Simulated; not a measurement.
CrIr3 under changes of volume

One of the cells (13.872 Å³/atom); the others are scaled copies at fixed shape and fractional positions:

```
CELL_PARAMETERS angstrom
3.81414 0.00000 0.00000
0.00000 3.81414 0.00000
0.00000 0.00000 3.81414
ATOMIC_POSITIONS crystal
Ir 0.50000 0.00000 0.50000
Ir 0.50000 0.50000 0.00000
Ir 0.00000 0.50000 0.50000
Cr 0.00000 0.00000 0.00000
```

The cell comes from a database or a generator and needn't be the stable form of this composition.

* Program: an electronic-structure code
* Functional: PBEsol
* Potentials or basis: all-electron LAPW, scalar-relativistic
* Basis error allowed: 0.001 eV/atom
* k mesh: 7 × 7 × 7
* Occupations: fermi-dirac, width 0.05 eV
* Spin: collinear spin, ferromagnetic start
* Starting moments: [0.6, 0.6, 0.6, 3.0] μB

| volume (Å³/atom) | energy over the lowest point (meV/atom) | pressure (GPa) | moment (μB per cell) |
| --- | --- | --- | --- |
| 13.039 | ? | ? | ? |
| 13.317 | 0.54 | 4.0 | 1.07 |
| 13.594 | 0.00 | -3.2 | 1.08 |
| 13.872 | 11.23 | -9.5 | 1.09 |
| 14.149 | 32.81 | -15.1 | 1.10 |
| 14.427 | 63.45 | -20.0 | 1.12 |
| 14.704 | 102.03 | -24.3 | 1.13 |

Problem. What does the run at 13.039 Å³/atom give?

Solution. Energy over the lowest point 14.42 meV/atom; pressure 12.2 GPa; moment 1.06 μB per cell.

Worked out: A Birch-Murnaghan fit of order 3 (a polynomial in V^(-2/3)) to the other rows has its minimum at 13.47 Å³/atom with B0 = V·E''(V) = 349 GPa and B' = 5.3. It gives 14.49 meV/atom at 13.039 Å³/atom, against the run's 14.42, and -dE/dV = 12.3 GPa, against 12.2. A straight line through the other rows of the moment, of slope 0.0443 μB per Å³/atom, extrapolates to 1.06 μB, against the run's 1.06.

Energies are extrapolated to zero smearing.

Caveats: the starting moments weren't kept.

Run times: 7 timed runs behind this (PBEsol single point; inputs of 4 atoms) needed 16 to 20 s of wall time each (median 17 s), on 4 threads of Intel Xeon 6975P-C (Granite Rapids). Launch command: `dft run input.yaml --threads 4 --pin off --max-ram 12288MiB --backend cpu --events-out ev --progress --plain --runs-dir out`. The hosts were shared, and the program was a development build.
